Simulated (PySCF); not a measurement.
# One shape, several levels: BeCl2 (SMILES [Cl][Be][Cl])

We compute a comparison of 6 runs (M06-2X/STO-3G, SVWN5/STO-3G, wB97X-V/STO-3G, MP2/STO-3G, NEVPT2(2,2)/STO-3G, CISD/STO-3G) of BeCl2. The job is set up through a Python script.

Program for the calculation: PySCF 2.14.0.

2 further runs of the same task are left out: 2 set aside as unsound or not needed.

## 1. Starting point

BeCl2: 3 atoms, total charge 0, spin state singlet. As SMILES, `[Cl][Be][Cl]`. Geometry: a GFN2-xTB relaxation, a rough one for these elements and not checked as a minimum.

Bond lengths: Be1–Cl2 1.762 Å, Be1–Cl3 1.761 Å. Angles: Cl2–Be1–Cl3 180.0°.

## 2. A single-point energy at M06-2X/STO-3G (run 1)

File job.py:

```python
# BeCl2
from pyscf import gto, dft

mol = gto.Mole()
mol.atom = 'Be 0.000220 0.000130 -0.000220; Cl -0.016390 -0.020190 1.761270; Cl 0.016170 0.020060 -1.761060'
mol.charge = 0
mol.basis = 'sto-3g'
mol.verbose = 4
mol.spin = 0
mol.max_memory = 1860
mol.build()

myscf = dft.RKS(mol)
myscf.xc = 'm06-2x'
myscf.conv_tol = 1e-10
myscf.grids.level = 5
myscf.kernel()
if not myscf.converged:
    myscf = myscf.newton().run(myscf.mo_coeff, myscf.mo_occ)

e_tot = myscf.e_tot
print('E = %.10f Eh' % e_tot)
```

Command:

```sh
$ OMP_NUM_THREADS=1 python job.py
```

Standard output:

```text
PySCF version 2.14.0

[INPUT] num. atoms = 3
[INPUT] num. electrons = 38
[INPUT] charge = 0
[INPUT] spin (= nelec alpha-beta = 2S) = 0
[INPUT] symmetry False subgroup None
[INPUT] Mole.unit = angstrom
[INPUT] Symbol           X                Y                Z      unit          X                Y                Z       unit  Magmom
[INPUT]  1 Be     0.000220000000   0.000130000000  -0.000220000000 AA    0.000415739747   0.000245664396  -0.000415739747 Bohr   0.0
[INPUT]  2 Cl    -0.016390000000  -0.020190000000   1.761270000000 AA   -0.030972611182  -0.038153570455   3.328317931413 Bohr   0.0
[INPUT]  3 Cl     0.016170000000   0.020060000000  -1.761060000000 AA    0.030556871434   0.037907906059  -3.327921088927 Bohr   0.0

nuclear repulsion = 84.2727275212717
number of shells = 13
number of NR pGTOs = 69
number of NR cGTOs = 23
basis = sto-3g
ecp = {}

******** <class 'pyscf.dft.rks.RKS'> ********
method = RKS
initial guess = minao
damping factor = 0
level_shift factor = 0
DIIS = <class 'pyscf.scf.diis.CDIIS'>
diis_start_cycle = 1
diis_space = 8
diis_damp = 0
SCF conv_tol = 1e-10
SCF conv_tol_grad = None
SCF max_cycles = 50
direct_scf = True
direct_scf_tol = 1e-13
XC library pyscf.dft.libxc version 7.0.0
    S. Lehtola, C. Steigemann, M. J.T. Oliveira, and M. A.L. Marques.,  SoftwareX 7, 1–5 (2018)
XC functionals = m06-2x
    Y. Zhao and D. G. Truhlar.,  Theor. Chem. Acc. 120, 215 (2008)
    Y. Zhao and D. G. Truhlar.,  Theor. Chem. Acc. 120, 215 (2008)
radial grids:
    Treutler-Ahlrichs [JCP 102, 346 (1995); DOI:10.1063/1.469408] (M4) radial grids

becke partition: Becke, JCP 88, 2547 (1988); DOI:10.1063/1.454033
pruning grids: <function nwchem_prune>
grids dens level: 5
symmetrized grids: False
atomic radii adjust function: <function treutler_atomic_radii_adjust>
small_rho_cutoff = 0
Set gradient conv threshold to 1e-05
Initial guess from minao.
tot grids = 128216
init E= -924.767745129568
  HOMO = -0.448779296841861  LUMO = 0.0350689935371236  gap/eV = 13.16618
cycle= 1 E= -925.087705293103  delta_E= -0.32  |g|=  0.3  |ddm|= 2.39
  HOMO = -0.320036513354083  LUMO = 0.0529514512841247  gap/eV = 10.14952
cycle= 2 E= -925.122371627619  delta_E= -0.0347  |g|= 0.191  |ddm|= 1.09
  HOMO = -0.347198903831313  LUMO = 0.0970180431802635  gap/eV = 12.08776
cycle= 3 E= -925.13956043375  delta_E= -0.0172  |g|= 0.0105  |ddm|= 0.408
  HOMO = -0.345530907858746  LUMO = 0.0990279631369471  gap/eV = 12.09706
cycle= 4 E= -925.139653224102  delta_E= -9.28e-05  |g|= 0.000807  |ddm|= 0.0397
  HOMO = -0.345467174972281  LUMO = 0.0985689298910026  gap/eV = 12.08284
cycle= 5 E= -925.139653749095  delta_E= -5.25e-07  |g|= 0.000142  |ddm|= 0.00299
  HOMO = -0.345486919239183  LUMO = 0.0986078023248534  gap/eV = 12.08443
cycle= 6 E= -925.139653766469  delta_E= -1.74e-08  |g|= 1.29e-05  |ddm|= 0.000606
  HOMO = -0.345488382017948  LUMO = 0.0986109878003876  gap/eV = 12.08456
cycle= 7 E= -925.139653766549  delta_E= -7.98e-11  |g|= 7.48e-07  |ddm|= 3.85e-05
  HOMO = -0.345488295139203  LUMO = 0.0986107810050242  gap/eV = 12.08455
Extra cycle  E= -925.139653766551  delta_E= -1.36e-12  |g|= 3.27e-07  |ddm|= 2.76e-06
converged SCF energy = -925.139653766551
E = -925.1396537666 Eh
```

It took 2.7 s on 1 thread of Intel Xeon Platinum 8488C (Sapphire Rapids), shared host; peak memory 0.21 GiB.

## 3. A single-point energy at SVWN5/STO-3G (run 2)

File input.xyz:

```xyz
3
BeCl2
Be     0.000220     0.000130    -0.000220
Cl    -0.016390    -0.020190     1.761270
Cl     0.016170     0.020060    -1.761060
```

File run.py:

```python
# BeCl2
from pyscf import gto, dft

mol = gto.Mole()
mol.atom = 'input.xyz'
mol.verbose = 4
mol.charge = 0
mol.max_memory = 1860
mol.spin = 0
mol.basis = 'sto-3g'
mol.build()

mf = dft.RKS(mol)
mf.xc = 'svwn'
mf.grids.level = 5
mf.conv_tol = 1e-10
mf.kernel()
if not mf.converged:
    mf = mf.newton().run(mf.mo_coeff, mf.mo_occ)

e_tot = mf.e_tot
print('E = %.10f Eh' % e_tot)
```

Command:

```sh
$ OMP_NUM_THREADS=1 python run.py
```

Standard output:

```text
PySCF version 2.14.0

[INPUT] num. atoms = 3
[INPUT] num. electrons = 38
[INPUT] charge = 0
[INPUT] spin (= nelec alpha-beta = 2S) = 0
[INPUT] symmetry False subgroup None
[INPUT] Mole.unit = angstrom
[INPUT] Symbol           X                Y                Z      unit          X                Y                Z       unit  Magmom
[INPUT]  1 Be     0.000220000000   0.000130000000  -0.000220000000 AA    0.000415739747   0.000245664396  -0.000415739747 Bohr   0.0
[INPUT]  2 Cl    -0.016390000000  -0.020190000000   1.761270000000 AA   -0.030972611182  -0.038153570455   3.328317931413 Bohr   0.0
[INPUT]  3 Cl     0.016170000000   0.020060000000  -1.761060000000 AA    0.030556871434   0.037907906059  -3.327921088927 Bohr   0.0

nuclear repulsion = 84.2727275212717
number of shells = 13
number of NR pGTOs = 69
number of NR cGTOs = 23
basis = sto-3g
ecp = {}

******** <class 'pyscf.dft.rks.RKS'> ********
method = RKS
initial guess = minao
damping factor = 0
level_shift factor = 0
DIIS = <class 'pyscf.scf.diis.CDIIS'>
diis_start_cycle = 1
diis_space = 8
diis_damp = 0
SCF conv_tol = 1e-10
SCF conv_tol_grad = None
SCF max_cycles = 50
direct_scf = True
direct_scf_tol = 1e-13
XC library pyscf.dft.libxc version 7.0.0
    S. Lehtola, C. Steigemann, M. J.T. Oliveira, and M. A.L. Marques.,  SoftwareX 7, 1–5 (2018)
XC functionals = svwn
    P. A. M. Dirac.,  Math. Proc. Cambridge Philos. Soc. 26, 376 (1930)
    F. Bloch.,  Z. Phys. 57, 545 (1929)
    S. H. Vosko, L. Wilk, and M. Nusair.,  Can. J. Phys. 58, 1200 (1980)
radial grids:
    Treutler-Ahlrichs [JCP 102, 346 (1995); DOI:10.1063/1.469408] (M4) radial grids

becke partition: Becke, JCP 88, 2547 (1988); DOI:10.1063/1.454033
pruning grids: <function nwchem_prune>
grids dens level: 5
symmetrized grids: False
atomic radii adjust function: <function treutler_atomic_radii_adjust>
small_rho_cutoff = 0
Set gradient conv threshold to 1e-05
[... 1 set-up line as earlier in the session ...]
tot grids = 128216
init E= -921.446239164029
  HOMO = -0.377970621788478  LUMO = -0.0270057095895854  gap/eV = 9.55024
cycle= 1 E= -921.781602155565  delta_E= -0.335  |g|= 0.303  |ddm|= 2.52
  HOMO = -0.208679474223555  LUMO = -0.00840190995392576  gap/eV = 5.44983
cycle= 2 E= -921.69666735046  delta_E= 0.0849  |g|= 0.557  |ddm|= 1.73
  HOMO = -0.245773498856525  LUMO = 0.0271186739158487  gap/eV = 7.42577
cycle= 3 E= -921.834759043188  delta_E= -0.138  |g|= 0.0109  |ddm|= 1.01
  HOMO = -0.248107126986455  LUMO = 0.0254326292815512  gap/eV = 7.44340
cycle= 4 E= -921.834809337772  delta_E= -5.03e-05  |g|= 0.00157  |ddm|= 0.019
  HOMO = -0.248370436121132  LUMO = 0.0254066808317103  gap/eV = 7.44985
cycle= 5 E= -921.834810530564  delta_E= -1.19e-06  |g|= 0.000196  |ddm|= 0.00328
  HOMO = -0.248373453190829  LUMO = 0.0254071985315171  gap/eV = 7.44995
cycle= 6 E= -921.834810553957  delta_E= -2.34e-08  |g|= 9.48e-06  |ddm|= 0.000498
  HOMO = -0.248373835411053  LUMO = 0.0254081621526828  gap/eV = 7.44999
cycle= 7 E= -921.834810554004  delta_E= -4.79e-11  |g|= 2.47e-07  |ddm|= 2.16e-05
  HOMO = -0.248373911382437  LUMO = 0.0254082009452591  gap/eV = 7.44999
Extra cycle  E= -921.834810554005  delta_E= -9.09e-13  |g|= 3.38e-07  |ddm|= 1.19e-06
converged SCF energy = -921.834810554005
E = -921.8348105540 Eh
```

Wall time 1.3 s (1 thread of Intel Xeon Platinum 8488C (Sapphire Rapids), shared host); peak memory 0.14 GiB.

Run 3 isn't shown in full; the table further down has it.

## 4. The energy at MP2/STO-3G (run 4)

File input.py:

```python
from pyscf import gto, mp

mol = gto.Mole()
mol.atom = [
    ('Be', (0.000220, 0.000130, -0.000220)),
    ('Cl', (-0.016390, -0.020190, 1.761270)),
    ('Cl', (0.016170, 0.020060, -1.761060)),
]
mol.basis = 'sto-3g'
mol.charge = 0
mol.max_memory = 1860
mol.verbose = 3
mol.build()

mf = mol.RHF()
mf.conv_tol = 1e-10
mf.kernel()
if not mf.converged:
    mf = mf.newton().run(mf.mo_coeff, mf.mo_occ)

pt = mp.MP2(mf, frozen=10).run()
etot = pt.e_tot
print('E = %.10f Eh' % etot)
```

Command:

```sh
$ OMP_NUM_THREADS=1 python input.py
```

Standard output:

```text
converged SCF energy = -923.770097686195
E(RMP2) = -923.805672284089  E_corr = -0.0355745978934891
E(SCS-RMP2) = -923.805400792859  E_corr = -0.0353031066640921
E = -923.8056722841 Eh
```

It took 0.64 s on 1 thread of Intel Xeon Platinum 8488C (Sapphire Rapids), shared host; peak memory 0.12 GiB.

Run 5 isn't shown in full; the table further down has it.

## 5. The energy at CISD/STO-3G (run 6)

File calc.py:

```python
from pyscf import gto, scf, ci

mol = gto.M(
    atom='Be 0.000220 0.000130 -0.000220; Cl -0.016390 -0.020190 1.761270; Cl 0.016170 0.020060 -1.761060',
    spin=0,
    basis='sto-3g',
    max_memory=1860,
    charge=0,
    verbose=4,
)

mf = scf.RHF(mol)
mf.conv_tol = 1e-10
mf.kernel()
if not mf.converged:
    mf = mf.newton().run(mf.mo_coeff, mf.mo_occ)

cisd = ci.CISD(mf, frozen=10)
cisd.kernel()
e_final = cisd.e_tot
print('E(%s) = %.9f' % ('CISD', e_final))
```

Command:

```sh
$ OMP_NUM_THREADS=1 python calc.py
```

Standard output:

```text
PySCF version 2.14.0

[INPUT] num. atoms = 3
[INPUT] num. electrons = 38
[INPUT] charge = 0
[INPUT] spin (= nelec alpha-beta = 2S) = 0
[INPUT] symmetry False subgroup None
[INPUT] Mole.unit = angstrom
[INPUT] Symbol           X                Y                Z      unit          X                Y                Z       unit  Magmom
[INPUT]  1 Be     0.000220000000   0.000130000000  -0.000220000000 AA    0.000415739747   0.000245664396  -0.000415739747 Bohr   0.0
[INPUT]  2 Cl    -0.016390000000  -0.020190000000   1.761270000000 AA   -0.030972611182  -0.038153570455   3.328317931413 Bohr   0.0
[INPUT]  3 Cl     0.016170000000   0.020060000000  -1.761060000000 AA    0.030556871434   0.037907906059  -3.327921088927 Bohr   0.0

nuclear repulsion = 84.2727275212717
number of shells = 13
number of NR pGTOs = 69
number of NR cGTOs = 23
basis = sto-3g
ecp = {}

******** <class 'pyscf.scf.hf.RHF'> ********
method = RHF
initial guess = minao
damping factor = 0
level_shift factor = 0
DIIS = <class 'pyscf.scf.diis.CDIIS'>
diis_start_cycle = 1
diis_space = 8
diis_damp = 0
SCF conv_tol = 1e-10
SCF conv_tol_grad = None
SCF max_cycles = 50
direct_scf = True
direct_scf_tol = 1e-13
Set gradient conv threshold to 1e-05
[... 1 set-up line as earlier in the session ...]
init E= -923.400412549265
  HOMO = -0.491624884323959  LUMO = 0.110580641558706  gap/eV = 16.38685
cycle= 1 E= -923.719751711855  delta_E= -0.319  |g|= 0.312  |ddm|= 2.34
  HOMO = -0.406233282447716  LUMO = 0.171661777207349  gap/eV = 15.72533
cycle= 2 E= -923.768297169686  delta_E= -0.0485  |g|= 0.0536  |ddm|= 0.788
  HOMO = -0.422596665502956  LUMO = 0.216251552701306  gap/eV = 17.38395
cycle= 3 E= -923.769947878291  delta_E= -0.00165  |g|= 0.0132  |ddm|= 0.134
  HOMO = -0.41918639944539  LUMO = 0.214213996266179  gap/eV = 17.23570
cycle= 4 E= -923.770092663292  delta_E= -0.000145  |g|= 0.00232  |ddm|= 0.0444
  HOMO = -0.419074957754092  LUMO = 0.214091772059574  gap/eV = 17.22934
cycle= 5 E= -923.770097610419  delta_E= -4.95e-06  |g|= 0.00028  |ddm|= 0.00971
  HOMO = -0.419082018237842  LUMO = 0.214159427720257  gap/eV = 17.23138
cycle= 6 E= -923.770097685706  delta_E= -7.53e-08  |g|= 3.24e-05  |ddm|= 0.00114
  HOMO = -0.419080459306382  LUMO = 0.214155252169055  gap/eV = 17.23122
cycle= 7 E= -923.770097686193  delta_E= -4.87e-10  |g|= 1.83e-06  |ddm|= 7.24e-05
  HOMO = -0.41908010194341  LUMO = 0.214155378848514  gap/eV = 17.23122
cycle= 8 E= -923.770097686195  delta_E= -1.48e-12  |g|= 7.47e-08  |ddm|= 4.67e-06
  HOMO = -0.419080095130241  LUMO = 0.214155403972177  gap/eV = 17.23122
Extra cycle  E= -923.770097686195  delta_E= -5.68e-13  |g|= 1.64e-08  |ddm|= 1.83e-07
converged SCF energy = -923.770097686195

******** <class 'pyscf.ci.cisd.RCISD'> ********
CISD nocc = 9, nmo = 13
frozen orbitals 10
max_cycle = 50
direct = 0
conv_tol = 1e-09
max_cycle = 50
max_space = 12
lindep = 0
nroots = 1
Init t2, MP2 energy = -0.0355745975875999
RCISD converged
E(RCISD) = -923.8117896681832  E_corr = -0.0416919819878192
E(CISD) = -923.811789668
```

Run time: 0.6 s. Hardware: 1 thread of Intel Xeon Platinum 8488C (Sapphire Rapids), shared host; peak memory 0.1 GiB.

## 6. Overview of the runs

| run | level | nlc grid | integration grid | energy (Eh) | dipole moment (D) of the reference | HOMO energy (eV) | LUMO energy (eV) | wall time |
| --- | --- | --- | --- | --- | --- | --- | --- | --- |
| 1 | M06-2X/STO-3G | – | 5 | -925.139654 | 0.00 | -9.40 | 2.68 | 2.7 s |
| 2 | SVWN5/STO-3G | – | 5 | -921.834811 | 0.00 | -6.76 | 0.69 | 1.3 s |
| 3 | wB97X-V/STO-3G | 1 | 5 | -924.996056 | 0.00 | -10.52 | 4.17 | 12 s |
| 4 | MP2/STO-3G | – | – | -923.805672 | 0.00 | -11.40 | 5.83 | 0.64 s |
| 5 | NEVPT2(2,2)/STO-3G | – | – | -923.805772 | 0.00 | -11.40 | 5.83 | 0.92 s |
| 6 | CISD/STO-3G | – | – | -923.811790 | 0.00 | -11.40 | 5.83 | 0.6 s |

## 7. What came out

```
                                           quantity          value
                                run 6: total energy  -923.81179 Eh
        run 6: dipole moment (Hartree–Fock density)         0.00 D
         run 6: HOMO energy (Hartree–Fock orbitals)      -11.40 eV
         run 6: LUMO energy (Hartree–Fock orbitals)        5.83 eV
       run 6: HOMO–LUMO gap (Hartree–Fock orbitals)       17.23 eV
run 6: correlation energy (10 core orbitals frozen)      -41.7 mEh
```

What this shows: Over runs 1, 2, 3 the HOMO–LUMO gap runs from 7.45 eV (SVWN5/STO-3G) to 14.69 eV (wB97X-V/STO-3G). Totals of different functionals can't be ranked against each other. In runs 1, 2, 3, 4, 5, 6 the basis is minimal, so the values are rough. All runs together took 18 s, the longest 12 s.
